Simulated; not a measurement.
# C₄H₁₁InO₂S: one molecule under many settings, part 2 of 2

Gaussian basis; the settings change from run to run. The steps go on from the part before.

### Step 7. revPBE0/ANO-RCC-VTZP

Set apart from the defaults: unrestricted orbitals, a point charge of 0.50 e beside it, relativity set to none.

Input file in.yaml:

```yaml
crystal:
  periodic: [false, false, false]
  atoms:
    - {symbol: C, position_ang: [3.298123, -1.242324, 0.505046]}
    - {symbol: O, position_ang: [2.942126, -0.328476, -0.504470]}
    - {symbol: In, position_ang: [1.078062, 0.267698, -0.747780]}
    - {symbol: S, position_ang: [0.583279, 1.697242, -2.563092]}
    - {symbol: O, position_ang: [-0.119246, -0.443465, 0.657492]}
    - {symbol: C, position_ang: [-1.491928, -0.128274, 0.719704]}
    - {symbol: C, position_ang: [-2.235776, -0.635279, -0.502037]}
    - {symbol: C, position_ang: [-1.713497, 1.356473, 0.942041]}
    - {symbol: H, position_ang: [3.255089, -2.276191, 0.139459]}
    - {symbol: H, position_ang: [2.662698, -1.178203, 1.396825]}
    - {symbol: H, position_ang: [4.329699, -1.038785, 0.812869]}
    - {symbol: H, position_ang: [1.860438, 1.688490, -2.985051]}
    - {symbol: H, position_ang: [-1.872754, -0.666520, 1.599652]}
    - {symbol: H, position_ang: [-1.907415, -0.103411, -1.403816]}
    - {symbol: H, position_ang: [-2.050527, -1.701748, -0.644162]}
    - {symbol: H, position_ang: [-3.313665, -0.481515, -0.406463]}
    - {symbol: H, position_ang: [-2.771799, 1.585030, 1.091758]}
    - {symbol: H, position_ang: [-1.373339, 1.933089, 0.072703]}
    - {symbol: H, position_ang: [-1.159569, 1.696159, 1.819333]}
basis:
  gaussian: {orbitals: ANO-RCC-VTZP, point_charges: [{charge: 0.50, position_ang: [7.718, -0.875, 0.213]}]}
magnetization: {spin_polarized: true, initial_magnetization: 0}
hamiltonian: {xc: {name: revPBE0}, pseudopotentials: {relativity: none}}
```

Run with:

```bash
$ dft run in.yaml --threads 2 --pin off --events-out ev --progress --plain --max-ram 22528MiB --backend cuda --devices 0, --max-vram 18GiB
```

The program printed:

```text
Functional definition: revPBE0
  name "revPBE0"
  cite "Zhang & Yang, Phys. Rev. Lett. 80, 890 (1998) doi:10.1103/PhysRevLett.80.890"
  cite "Adamo & Barone, J. Chem. Phys. 110, 6158 (1999) doi:10.1063/1.478522"
  cite "Perdew, Burke & Ernzerhof, Phys. Rev. Lett. 77, 3865 (1996) doi:10.1103/PhysRevLett.77.3865"
  parameter a = 0.25
  parameter kappa = 1.245
  parameter beta = 0.06672455060314922
  exchange = (1 - a)*pbe_x(kappa = kappa, mu = beta*pi^2/3) + a*exact_x
  correlation = pbe_c(beta = beta)
3094 factors; their error is unknown
mean field evaluation 1: about -171382.2937 eV, gradient 6.4e1 eV
mean field evaluation 2: about -171345.0131 eV, gradient 1.1e2 eV
mean field evaluation 4: about -171398.8874 eV, gradient 5.9e0 eV
mean field evaluation 8: about -171399.0291 eV, gradient 3.6e-1 eV
mean field evaluation 16: about -171399.2074 eV, gradient 2.7e-4 eV
mean field -171399.20738683 eV, -6298.8046929105 hartree, gradient 1.5e-5 eV, S^2 0.000000; 0 other end points of the search recorded, 0 dependent functions left out
reference -171399.20754137 eV, -6298.8046985899 hartree; 58, 58 occupied and 378, 378 virtual orbitals, 3094 factors
WARN: the results are in doubt because the basis set is contracted for relativity, which is off
Total energy: -171399.20754137 eV, -6298.8046985899 hartree
In doubt: the basis set is contracted for relativity, which is off
```

It took 12 s on 1 × H100 (card shared with other runs) with 2 threads of AMD EPYC 7R13, shared host; peak host memory 1.3 GiB.

⟨S²⟩ 0.000. The log holds a warning on this run.

### Step 8. PBE/ANO-RCC-VTZP

This run has D3(BJ) with three-body dispersion.

Changes to in.yaml since step 7:

```diff
@@ -23,4 +23,3 @@
 basis:
-  gaussian: {orbitals: ANO-RCC-VTZP, point_charges: [{charge: 0.50, position_ang: [7.718, -0.875, 0.213]}]}
-magnetization: {spin_polarized: true, initial_magnetization: 0}
-hamiltonian: {xc: {name: revPBE0}, pseudopotentials: {relativity: none}}
+  gaussian: {orbitals: ANO-RCC-VTZP}
+hamiltonian: {xc: {name: PBE}, dispersion: d3bjatm}
```

Launched as before.

The program printed:

```text
Functional definition: PBE
  name "PBE"
  cite "Perdew, Burke & Ernzerhof, Phys. Rev. Lett. 77, 3865 (1996) doi:10.1103/PhysRevLett.77.3865"
  parent pbe
  parameter kappa = 0.804
  parameter beta = 0.06672455060314922
  exchange = pbe_x(kappa = kappa, mu = beta*pi^2/3)
  correlation = pbe_c(beta = beta)
2871 factors; their error is unknown
mean field evaluation 1: about -179271.4773 eV, gradient 1.1e2 eV
mean field evaluation 2: about -179054.2974 eV, gradient 2.9e2 eV
mean field evaluation 4: about -179297.3152 eV, gradient 2.5e1 eV
mean field evaluation 8: about -179298.9630 eV, gradient 6.6e-1 eV
mean field evaluation 16: about -179298.8731 eV, gradient 1.9e-3 eV
mean field -179298.87310666 eV, -6589.1120535285 hartree, gradient 5.3e-5 eV, S^2 0.000000; 0 other end points of the search recorded, 0 dependent functions left out
reference -179298.87321959 eV, -6589.1120576788 hartree; 58, 58 occupied and 378, 378 virtual orbitals, 2871 factors
Total energy: -179299.33273200 eV, -6589.1289444483 hartree
Relativity: scalar
```

It took 10 s on 1 × H100 (card shared with other runs) with 2 threads of AMD EPYC 7R13, shared host; peak host memory 1.3 GiB.

### Step 9. BHLYP/def2-TZVPP

This run has D3(BJ) with three-body dispersion, high accuracy.

Changes to in.yaml since step 8:

```diff
@@ -23,3 +23,5 @@
 basis:
-  gaussian: {orbitals: ANO-RCC-VTZP}
-hamiltonian: {xc: {name: PBE}, dispersion: d3bjatm}
+  gaussian: {orbitals: def2-TZVPP}
+hamiltonian: {xc: {name: BHLYP}, dispersion: d3bjatm}
+accuracy: high
+output: {forces: true}
```

Same command.

The program printed:

```text
Functional definition: BHLYP
  name "BHLYP"
  cite "Becke, J. Chem. Phys. 98, 1372 (1993) doi:10.1063/1.464304"
  cite "Becke, Phys. Rev. A 38, 3098 (1988) doi:10.1103/PhysRevA.38.3098"
  cite "Lee, Yang & Parr, Phys. Rev. B 37, 785 (1988) doi:10.1103/PhysRevB.37.785"
  parameter a = 0.5
  exchange = (1 - a)*b88_x + a*exact_x
  correlation = lyp_c
8042 factors; integrals over basis functions are off by at most 2.3e-7 eV
mean field evaluation 1: about -24415.6918 eV, gradient 8.0e1 eV
mean field evaluation 2: about -24406.1367 eV, gradient 1.1e2 eV
mean field evaluation 4: about -24428.7584 eV, gradient 4.1e0 eV
mean field evaluation 8: about -24428.9356 eV, gradient 4.8e-1 eV
mean field evaluation 16: about -24428.9361 eV, gradient 4.6e-4 eV
mean field -24428.93610320 eV, -897.7468432649 hartree, gradient 2.9e-8 eV, S^2 0.000000; 0 other end points of the search recorded, 0 dependent functions left out
the calculation of the forces begins
reference -24428.93614484 eV, -897.7468447954 hartree; 44, 44 occupied and 388, 388 virtual orbitals, 8042 factors
Total energy: -24429.60958090 eV, -897.7715931140 hartree
Atom 0 at     3.298123    -1.242324     0.505046 Å, force     0.169171    -0.085827     0.081473 eV/Å
Atom 1 at     2.942126    -0.328476    -0.504470 Å, force    -0.207479    -0.148263     0.217568 eV/Å
Atom 2 at     1.078062     0.267698    -0.747780 Å, force     0.099440    -0.141431     0.180786 eV/Å
Atom 3 at     0.583279     1.697242    -2.563092 Å, force     0.305375    -0.018373    -0.081423 eV/Å
Atom 4 at    -0.119246    -0.443465     0.657492 Å, force    -0.139568     0.223379    -0.257042 eV/Å
Atom 5 at    -1.491928    -0.128274     0.719704 Å, force    -0.023236    -0.236277     0.330710 eV/Å
Atom 6 at    -2.235776    -0.635279    -0.502037 Å, force    -0.071880    -0.064298    -0.189850 eV/Å
Atom 7 at    -1.713497     1.356473     0.942041 Å, force     0.001147     0.211474     0.010813 eV/Å
Atom 8 at     3.255089    -2.276191     0.139459 Å, force     0.002074     0.331972     0.096058 eV/Å
Atom 9 at     2.662698    -1.178203     1.396825 Å, force     0.166853     0.007651    -0.297099 eV/Å
Atom 10 at     4.329699    -1.038785     0.812869 Å, force    -0.324306    -0.072186    -0.091495 eV/Å
Atom 11 at     1.860438     1.688490    -2.985051 Å, force    -0.303039     0.022620     0.072137 eV/Å
Atom 12 at    -1.872754    -0.666520     1.599652 Å, force     0.105987     0.189800    -0.299480 eV/Å
Atom 13 at    -1.907415    -0.103411    -1.403816 Å, force    -0.100591    -0.161771     0.251373 eV/Å
Atom 14 at    -2.050527    -1.701748    -0.644162 Å, force    -0.049733     0.311422     0.041032 eV/Å
Atom 15 at    -3.313665    -0.481515    -0.406463 Å, force     0.318122    -0.037580    -0.017506 eV/Å
Atom 16 at    -2.771799     1.585030     1.091758 Å, force     0.307920    -0.079147    -0.047818 eV/Å
Atom 17 at    -1.373339     1.933089     0.072703 Å, force    -0.098898    -0.153274     0.256891 eV/Å
Atom 18 at    -1.159569     1.696159     1.819333 Å, force    -0.157359    -0.099889    -0.257127 eV/Å
Dipole moment:    -0.252250     0.015724     0.034790 e Å
```

It took 22 s on 1 × H100 (card shared with other runs) with 2 threads of AMD EPYC 7R13, shared host; peak host memory 1.9 GiB.

Largest force 0.407 eV/Å, dipole 1.23 D.

### Step 10. SVWN5/def2-TZVPD

Options: a point charge of 0.50 e beside it, the search for lower states set to light.

Changes to in.yaml since step 9:

```diff
@@ -23,5 +23,5 @@
 basis:
-  gaussian: {orbitals: def2-TZVPP}
-hamiltonian: {xc: {name: BHLYP}, dispersion: d3bjatm}
-accuracy: high
+  gaussian: {orbitals: def2-TZVPD, point_charges: [{charge: 0.50, position_ang: [7.846, -0.863, -0.459]}]}
+hamiltonian: {xc: {name: SVWN5}}
+scf: {lower_state_search: light}
 output: {forces: true}
```

Launched as before.

The program printed:

```text
Functional definition: SVWN5
  name "SVWN5"
  cite "Dirac, Proc. Camb. Phil. Soc. 26, 376 (1930) doi:10.1017/S0305004100016108"
  cite "Slater, Phys. Rev. 81, 385 (1951) doi:10.1103/PhysRev.81.385"
  cite "Vosko, Wilk & Nusair, Can. J. Phys. 58, 1200 (1980) doi:10.1139/p80-159"
  exchange = slater_x
  correlation = vwn5_c
2349 factors; their error is unknown
mean field evaluation 1: about -24290.8387 eV, gradient 1.2e2 eV
mean field evaluation 2: about -24044.9884 eV, gradient 3.1e2 eV
mean field evaluation 4: about -24318.6914 eV, gradient 2.9e1 eV
mean field evaluation 8: about -24320.9157 eV, gradient 1.2e0 eV
mean field evaluation 16: about -24320.8551 eV, gradient 1.4e-3 eV
mean field -24320.85510704 eV, -893.7749399162 hartree, gradient 3.6e-5 eV, S^2 0.000000; 0 other end points of the search recorded, 0 dependent functions left out
the calculation of the forces begins
reference -24320.85518632 eV, -893.7749428296 hartree; 44, 44 occupied and 385, 385 virtual orbitals, 2349 factors
Total energy: -24320.85518632 eV, -893.7749428296 hartree
Atom 0 at     3.298123    -1.242324     0.505046 Å, force    -0.326747     0.306927    -0.413386 eV/Å
Atom 1 at     2.942126    -0.328476    -0.504470 Å, force     0.182212    -0.098699     0.095238 eV/Å
Atom 2 at     1.078062     0.267698    -0.747780 Å, force    -0.366223     0.141311    -0.080630 eV/Å
Atom 3 at     0.583279     1.697242    -2.563092 Å, force    -0.263736    -0.118888     0.261442 eV/Å
Atom 4 at    -0.119246    -0.443465     0.657492 Å, force     0.102744    -0.049951     0.038181 eV/Å
Atom 5 at    -1.491928    -0.128274     0.719704 Å, force    -0.031757     0.426547    -0.574759 eV/Å
Atom 6 at    -2.235776    -0.635279    -0.502037 Å, force     0.305822     0.170787     0.498657 eV/Å
Atom 7 at    -1.713497     1.356473     0.942041 Å, force     0.102241    -0.598154    -0.058676 eV/Å
Atom 8 at     3.255089    -2.276191     0.139459 Å, force    -0.017624    -0.309967    -0.091653 eV/Å
Atom 9 at     2.662698    -1.178203     1.396825 Å, force    -0.160696     0.010242     0.265286 eV/Å
Atom 10 at     4.329699    -1.038785     0.812869 Å, force     0.345595     0.093096     0.147909 eV/Å
Atom 11 at     1.860438     1.688490    -2.985051 Å, force     0.321700    -0.010609    -0.098343 eV/Å
Atom 12 at    -1.872754    -0.666520     1.599652 Å, force    -0.053373    -0.187629     0.278478 eV/Å
Atom 13 at    -1.907415    -0.103411    -1.403816 Å, force     0.145746     0.203376    -0.245748 eV/Å
Atom 14 at    -2.050527    -1.701748    -0.644162 Å, force     0.056219    -0.298741    -0.029629 eV/Å
Atom 15 at    -3.313665    -0.481515    -0.406463 Å, force    -0.294993     0.052938     0.035179 eV/Å
Atom 16 at    -2.771799     1.585030     1.091758 Å, force    -0.294886     0.052339     0.034062 eV/Å
Atom 17 at    -1.373339     1.933089     0.072703 Å, force     0.124691     0.124294    -0.303899 eV/Å
Atom 18 at    -1.159569     1.696159     1.819333 Å, force     0.157009     0.084753     0.249364 eV/Å
Dipole moment:    -0.464295     0.036962     0.052993 e Å
```

It took 5 s on 1 × H100 (card shared with other runs) with 2 threads of AMD EPYC 7R13, shared host; peak host memory 0.96 GiB.

Largest force 0.716 eV/Å, dipole 2.25 D.

### Step 11. All runs side by side

```
               level  charge  multiplicity               geometry  functions  energy (eV)  time
  LC-wPBE/def2-TZVPP      -1             2                relaxed        432   -24428.615  14 s
      PBE/def2-TZVPD       0             1                relaxed        429   -24421.482   6 s
   RPBE/ANO-RCC-VTZP       0             3                 shaken        436  -179317.689  43 s
  PBE-QIDH/def2-TZVP       0             1                 shaken        339   -24443.358  12 s
      MP2/def2-TZVPD       0             3                relaxed        429   -24380.184  58 s
revPBE0/ANO-RCC-VTZP       0             1  relaxed, point charge        436  -171399.208  12 s
    PBE/ANO-RCC-VTZP       0             1                relaxed        436  -179299.333  10 s
    BHLYP/def2-TZVPP       0             1                relaxed        432   -24429.610  22 s
    SVWN5/def2-TZVPD       0             1  relaxed, point charge        429   -24320.855   5 s
```

### Step 12. Results

This closing draws on all 2 parts.

| quantity | value |
| --- | --- |
| runs | 9 |
| quickest | SVWN5/def2-TZVPD, 5 s |
| slowest | MP2/def2-TZVPD, 58 s |
| spread of total energies, same state and geometry | 154877.9 eV |
| dipole, same state and geometry | 1.19 to 1.23 D |

MP2/def2-TZVPD took 11 times as long as SVWN5/def2-TZVPD. The jobs differ in tasks and options as well as level. The totals spread over 154878 eV; they can't be compared across methods or bases. Some of these runs are scalar-relativistic and others not, which shifts the totals of all-electron atoms past neon by eV; core potentials, where a basis has them, take the core out of the total altogether. At the PBE0-D4/def2-TZVP geometry and in the same state, runs without warnings or point charges leave forces up to 0.64 eV/Å (PBE/def2-TZVPD), against 2.1 eV/Å where the atoms were moved.
